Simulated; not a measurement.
# ClH₅N₂Si₂: one molecule under many settings, part 2 of 2

Gaussian basis; the settings change from run to run. The steps go on from the part before.

## 7. LC-wPBE/aug-pcseg-2

Options: coordinates scaled by 1.12, high accuracy.

Contents of in.yaml:

```yaml
crystal:
  periodic: [false, false, false]
  atoms:
    - {symbol: N, position_ang: [-0.626937, -1.317698, -1.892226]}
    - {symbol: Si, position_ang: [0.987585, -0.798679, -0.936269]}
    - {symbol: Cl, position_ang: [1.331533, 1.564150, -1.452352]}
    - {symbol: N, position_ang: [0.059971, -0.325145, 0.849887]}
    - {symbol: Si, position_ang: [0.150150, 1.153481, 1.941555]}
    - {symbol: H, position_ang: [-1.469180, -0.580880, -2.068176]}
    - {symbol: H, position_ang: [-0.485565, -1.979294, -2.796286]}
    - {symbol: H, position_ang: [-0.555163, -1.200893, 1.236557]}
    - {symbol: H, position_ang: [1.124242, 2.436556, 1.633156]}
    - {symbol: H, position_ang: [-0.423675, 0.991170, 3.487292]}
basis:
  gaussian: {orbitals: aug-pcseg-2}
hamiltonian: {xc: {name: LC-wPBE}}
accuracy: high
output: {forces: true}
```

Launch:

```sh
dft run in.yaml --threads 4 --pin off --events-out ev --progress --plain --max-ram 10444MiB
```

Standard output, cut to the lines that bear on the results:

```text
Functional definition: LC-wPBE
  name "LC-wPBE"
  cite "Vydrov & Scuseria, J. Chem. Phys. 125, 234109 (2006) doi:10.1063/1.2409292"
  cite "Heyd & Scuseria, J. Chem. Phys. 120, 7274 (2004) doi:10.1063/1.1668634"
  cite "Ernzerhof & Perdew, J. Chem. Phys. 109, 3313 (1998) doi:10.1063/1.476928"
  cite "Perdew, Burke & Ernzerhof, Phys. Rev. Lett. 77, 3865 (1996) doi:10.1103/PhysRevLett.77.3865"
  parent pbe
[...]
5688 factors; integrals over basis functions are off by at most 3.8e-9 eV
1470 factors; integrals over basis functions are off by at most 3.3e-9 eV
[...]
mean field -31329.53654967 eV, -1151.3392322777 hartree, gradient 5.4e-8 eV, S^2 0.000000; 0 other end points of the search recorded, 0 dependent functions left out
[...]
reference -31329.53654967 eV, -1151.3392322777 hartree; 32, 32 occupied and 325, 325 virtual orbitals, 5688 factors
Total energy: -31329.53654967 eV, -1151.3392322777 hartree
Atom 0 at    -0.626937    -1.317698    -1.892226 Å, force    -0.069931     1.176840    -1.516254 eV/Å
Atom 1 at     0.987585    -0.798679    -0.936269 Å, force    -2.526695     0.668534    -0.919624 eV/Å
Atom 2 at     1.331533     1.564150    -1.452352 Å, force    -0.481608    -1.485867     0.598287 eV/Å
Atom 3 at     0.059971    -0.325145     0.849887 Å, force    -1.261826     1.483369     3.029379 eV/Å
Atom 4 at     0.150150     1.153481     1.941555 Å, force     0.596122    -3.236980    -1.593347 eV/Å
Atom 5 at    -1.469180    -0.580880    -2.068176 Å, force     3.001630    -2.523495     0.431343 eV/Å
Atom 6 at    -0.485565    -1.979294    -2.796286 Å, force    -0.395025     2.461498     3.043365 eV/Å
Atom 7 at    -0.555163    -1.200893     1.236557 Å, force     1.970551     3.079116    -1.079560 eV/Å
Atom 8 at     1.124242     2.436556     1.633156 Å, force    -1.572948    -1.944616     0.331213 eV/Å
Atom 9 at    -0.423675     0.991170     3.487292 Å, force     0.739732     0.321600    -2.324803 eV/Å
Dipole moment:    -0.614883     0.183560     1.437245 e Å
```

It took 87 s on 4 threads of Intel Xeon Platinum 8259CL at 2.50GHz, shared host; peak memory 5.3 GiB.

Largest force 3.945 eV/Å, dipole 7.56 D.

## 8. PBE/aug-pcseg-2

Set apart from the defaults: density fitting with cc-pVTZ-jkfit, a point charge of -1.00 e beside it, D3(BJ) with three-body dispersion.

Contents of in.yaml:

```yaml
crystal:
  periodic: [false, false, false]
  atoms:
    - {symbol: N, position_ang: [-0.559765, -1.176516, -1.689487]}
    - {symbol: Si, position_ang: [0.881773, -0.713106, -0.835955]}
    - {symbol: Cl, position_ang: [1.188868, 1.396562, -1.296743]}
    - {symbol: N, position_ang: [0.053545, -0.290308, 0.758827]}
    - {symbol: Si, position_ang: [0.134062, 1.029894, 1.733531]}
    - {symbol: H, position_ang: [-1.311768, -0.518643, -1.846585]}
    - {symbol: H, position_ang: [-0.433541, -1.767227, -2.496684]}
    - {symbol: H, position_ang: [-0.495682, -1.072226, 1.104069]}
    - {symbol: H, position_ang: [1.003787, 2.175496, 1.458175]}
    - {symbol: H, position_ang: [-0.378282, 0.884973, 3.113653]}
basis:
  gaussian: {orbitals: aug-pcseg-2, fitting: {mean_field: cc-pVTZ-jkfit}, point_charges: [{charge: -1.00, position_ang: [6.099, 0.544, 0.045]}]}
hamiltonian: {xc: {name: PBE}, dispersion: d3bjatm}
output: {forces: true}
```

Launched as before.

Standard output, cut to the lines that bear on the results:

```text
Functional definition: PBE
  name "PBE"
  cite "Perdew, Burke & Ernzerhof, Phys. Rev. Lett. 77, 3865 (1996) doi:10.1103/PhysRevLett.77.3865"
  parent pbe
[...]
671 factors; integrals over basis functions are off by at most 9.4e-1 eV
[...]
mean field -31326.44043513 eV, -1151.2254521671 hartree, gradient 6.7e-5 eV, S^2 0.000000; 1 other end points of the search recorded, 0 dependent functions left out
[...]
reference -31326.44052046 eV, -1151.2254553031 hartree; 32, 32 occupied and 325, 325 virtual orbitals, 671 factors
Total energy: -31326.75022165 eV, -1151.2368366118 hartree
Atom 0 at    -0.559765    -1.176516    -1.689487 Å, force    -0.214154    -0.306338     0.039537 eV/Å
Atom 1 at     0.881773    -0.713106    -0.835955 Å, force     0.351283     0.338736     0.251245 eV/Å
Atom 2 at     1.188868     1.396562    -1.296743 Å, force     0.001910    -0.061629    -0.087623 eV/Å
Atom 3 at     0.053545    -0.290308     0.758827 Å, force     0.134439    -0.588419    -0.578500 eV/Å
Atom 4 at     0.134062     1.029894     1.733531 Å, force    -0.075490     0.768257     0.304499 eV/Å
Atom 5 at    -1.311768    -0.518643    -1.846585 Å, force    -0.262409     0.265281    -0.055967 eV/Å
Atom 6 at    -0.433541    -1.767227    -2.496684 Å, force     0.042536    -0.187369    -0.279078 eV/Å
Atom 7 at    -0.495682    -1.072226     1.104069 Å, force    -0.158317    -0.244051     0.109838 eV/Å
Atom 8 at     1.003787     2.175496     1.458175 Å, force     0.170100     0.098611    -0.005299 eV/Å
Atom 9 at    -0.378282     0.884973     3.113653 Å, force     0.000698    -0.089378     0.244950 eV/Å
Dipole moment:    -0.121580     0.001575     0.594733 e Å
```

It took 9.5 s on 4 threads of Intel Xeon Platinum 8259CL at 2.50GHz, shared host; peak memory 0.67 GiB.

Largest force 0.836 eV/Å, dipole 2.92 D.

## 9. B2GP-PLYP/cc-pVDZ

This run has charge +1, multiplicity 2, atoms shaken by 0.03 Å, density fitting with cc-pVTZ-jkfit, the search for lower states set to full.

Contents of in.yaml:

```yaml
crystal:
  periodic: [false, false, false]
  atoms:
    - {symbol: N, position_ang: [-0.600646, -1.206414, -1.694925]}
    - {symbol: Si, position_ang: [0.856606, -0.700071, -0.843893]}
    - {symbol: Cl, position_ang: [1.229447, 1.353784, -1.305478]}
    - {symbol: N, position_ang: [0.086030, -0.283620, 0.698757]}
    - {symbol: Si, position_ang: [0.122996, 1.113887, 1.796342]}
    - {symbol: H, position_ang: [-1.287877, -0.530527, -1.810425]}
    - {symbol: H, position_ang: [-0.430218, -1.745917, -2.453640]}
    - {symbol: H, position_ang: [-0.547022, -1.111239, 1.119465]}
    - {symbol: H, position_ang: [1.018167, 2.207372, 1.474049]}
    - {symbol: H, position_ang: [-0.358342, 0.930080, 3.161636]}
basis:
  gaussian: {orbitals: cc-pVDZ, fitting: {mean_field: cc-pVTZ-jkfit}}
total_charge: 1
magnetization: {spin_polarized: true, initial_magnetization: 1}
hamiltonian: {xc: {name: B2GP-PLYP}}
scf: {lower_state_search: full}
output: {forces: true}
```

The command is unchanged.

Standard output, cut to the lines that bear on the results:

```text
Functional definition: B2GP-PLYP
  name "B2GP-PLYP"
  cite "Karton, Tarnopolsky, Lamère, Schatz & Martin, J. Phys. Chem. A 112, 12868 (2008) doi:10.1021/jp801805p"
  cite "Becke, Phys. Rev. A 38, 3098 (1988) doi:10.1103/PhysRevA.38.3098"
  cite "Lee, Yang & Parr, Phys. Rev. B 37, 785 (1988) doi:10.1103/PhysRevB.37.785"
[...]
671 factors; integrals over basis functions are off by at most 6.0e-2 eV
[...]
mean field -31306.98665301 eV, -1150.5105388605 hartree, gradient 4.9e-6 eV, S^2 0.756258; 3 other end points of the search recorded, 0 dependent functions left out
17 core orbitals not correlated: weight in the atoms' cores, before any rotation towards them, 1.000 or more for the frozen orbitals, at most 0.000 for the correlated occupied ones
reference -31306.98677908 eV, -1150.5105434935 hartree; 15, 14 occupied and 75, 76 virtual orbitals, 671 factors
[...]
Atom 0 at    -0.600646    -1.206414    -1.694925 Å, force     2.719163    -0.093222     3.816686 eV/Å
Atom 1 at     0.856606    -0.700071    -0.843893 Å, force    -1.803257     1.493623    -1.439376 eV/Å
Atom 2 at     1.229447     1.353784    -1.305478 Å, force     0.660426    -0.457411    -0.291398 eV/Å
Atom 3 at     0.086030    -0.283620     0.698757 Å, force    -2.123936    -0.351275     4.645519 eV/Å
Atom 4 at     0.122996     1.113887     1.796342 Å, force     0.780041    -2.586023    -1.689227 eV/Å
Atom 5 at    -1.287877    -0.530527    -1.810425 Å, force    -1.660157     1.680065    -0.463567 eV/Å
Atom 6 at    -0.430218    -1.745917    -2.453640 Å, force     0.218188    -2.234016    -3.386253 eV/Å
Atom 7 at    -0.547022    -1.111239     1.119465 Å, force     1.708712     2.171176    -1.128699 eV/Å
Atom 8 at     1.018167     2.207372     1.474049 Å, force     0.004589     0.429021    -0.172353 eV/Å
Atom 9 at    -0.358342     0.930080     3.161636 Å, force    -0.503770    -0.051938     0.108668 eV/Å
Dipole moment:    -0.457480    -0.118208     1.154191 e Å
```

Run time: 18 s. Hardware: 4 threads of Intel Xeon Platinum 8259CL at 2.50GHz, shared host.

Largest force 5.120 eV/Å, ⟨S²⟩ 0.756.

## 10. B3LYP/def2-TZVP

Contents of in.yaml:

```yaml
crystal:
  periodic: [false, false, false]
  atoms:
    - {symbol: N, position_ang: [-0.559765, -1.176516, -1.689487]}
    - {symbol: Si, position_ang: [0.881773, -0.713106, -0.835955]}
    - {symbol: Cl, position_ang: [1.188868, 1.396562, -1.296743]}
    - {symbol: N, position_ang: [0.053545, -0.290308, 0.758827]}
    - {symbol: Si, position_ang: [0.134062, 1.029894, 1.733531]}
    - {symbol: H, position_ang: [-1.311768, -0.518643, -1.846585]}
    - {symbol: H, position_ang: [-0.433541, -1.767227, -2.496684]}
    - {symbol: H, position_ang: [-0.495682, -1.072226, 1.104069]}
    - {symbol: H, position_ang: [1.003787, 2.175496, 1.458175]}
    - {symbol: H, position_ang: [-0.378282, 0.884973, 3.113653]}
basis:
  gaussian: {orbitals: def2-TZVP}
hamiltonian: {xc: {name: B3LYP}}
output: {forces: true}
```

Same command.

Standard output, cut to the lines that bear on the results:

```text
Functional definition: B3LYP
  name "B3LYP"
  cite "Stephens, Devlin, Chabalowski & Frisch, J. Phys. Chem. 98, 11623 (1994) doi:10.1021/j100096a001"
  cite "Becke, Phys. Rev. A 38, 3098 (1988) doi:10.1103/PhysRevA.38.3098"
  cite "Lee, Yang & Parr, Phys. Rev. B 37, 785 (1988) doi:10.1103/PhysRevB.37.785"
  cite "Vosko, Wilk & Nusair, Can. J. Phys. 58, 1200 (1980) doi:10.1139/p80-159"
[...]
1315 factors; their error is unknown
[...]
mean field -31344.04841187 eV, -1151.8725333770 hartree, gradient 1.6e-5 eV, S^2 0.000000; 0 other end points of the search recorded, 0 dependent functions left out
[...]
reference -31344.04870376 eV, -1151.8725441038 hartree; 32, 32 occupied and 171, 171 virtual orbitals, 1315 factors
Total energy: -31344.04870376 eV, -1151.8725441038 hartree
Atom 0 at    -0.559765    -1.176516    -1.689487 Å, force    -0.066098    -0.080926    -0.082871 eV/Å
Atom 1 at     0.881773    -0.713106    -0.835955 Å, force     0.125194    -0.203425     0.001691 eV/Å
Atom 2 at     1.188868     1.396562    -1.296743 Å, force     0.099288     0.257820    -0.154001 eV/Å
Atom 3 at     0.053545    -0.290308     0.758827 Å, force    -0.004398    -0.100140     0.046417 eV/Å
Atom 4 at     0.134062     1.029894     1.733531 Å, force    -0.039740     0.239425     0.251615 eV/Å
Atom 5 at    -1.311768    -0.518643    -1.846585 Å, force    -0.059778     0.017289    -0.019336 eV/Å
Atom 6 at    -0.433541    -1.767227    -2.496684 Å, force    -0.023499    -0.034212    -0.045862 eV/Å
Atom 7 at    -0.495682    -1.072226     1.104069 Å, force    -0.022413    -0.019101     0.016737 eV/Å
Atom 8 at     1.003787     2.175496     1.458175 Å, force    -0.054929    -0.089878     0.051541 eV/Å
Atom 9 at    -0.378282     0.884973     3.113653 Å, force     0.046373     0.013148    -0.065931 eV/Å
Dipole moment:    -0.558214     0.089460     0.795573 e Å
```

Run time: 6.5 s. Hardware: 4 threads of Intel Xeon Platinum 8259CL at 2.50GHz, shared host; peak memory 0.58 GiB.

Largest force 0.350 eV/Å, dipole 4.69 D.

## 11. The runs in one table

```
              level  charge  multiplicity               geometry  functions  energy (eV)   time
    RPA/def2-mTZVPP       0             1                 shaken        154   -31295.724  4.4 s
     CCSD/6-31++G**       1             2                relaxed        137   -31282.811   54 s
  PBEsol/def2-TZVPD       0             1   shaken, point charge        251   -31265.477   35 s
   SVWN5/def2-TZVPD       0             1  relaxed, point charge        251   -31215.519  4.8 s
       wB97/cc-pVDZ       0             1                 shaken        107   -31395.587  7.5 s
LC-wPBE/aug-pcseg-2       0             1                 scaled        357   -31329.537   87 s
    PBE/aug-pcseg-2       0             1  relaxed, point charge        357   -31326.750  9.5 s
  B2GP-PLYP/cc-pVDZ       1             2                 shaken        107   -31314.285   18 s
    B3LYP/def2-TZVP       0             1                relaxed        203   -31344.049  6.5 s
```

## 12. What came out

This closing draws on all 2 parts.

| quantity | value |
| --- | --- |
| runs | 9 |
| quickest | RPA/def2-mTZVPP, 4.4 s |
| slowest | LC-wPBE/aug-pcseg-2, 87 s |

In words: The runs differ in state or geometry as well as level, so their energies can't be set against each other. Run time spans a factor of 20, from RPA/def2-mTZVPP to LC-wPBE/aug-pcseg-2. The jobs differ in tasks and options as well as level. At the PBE0-D4/def2-TZVP geometry and in the same state, runs without warnings or point charges leave forces up to 0.35 eV/Å (B3LYP/def2-TZVP), against 3.9 eV/Å where the atoms were moved.
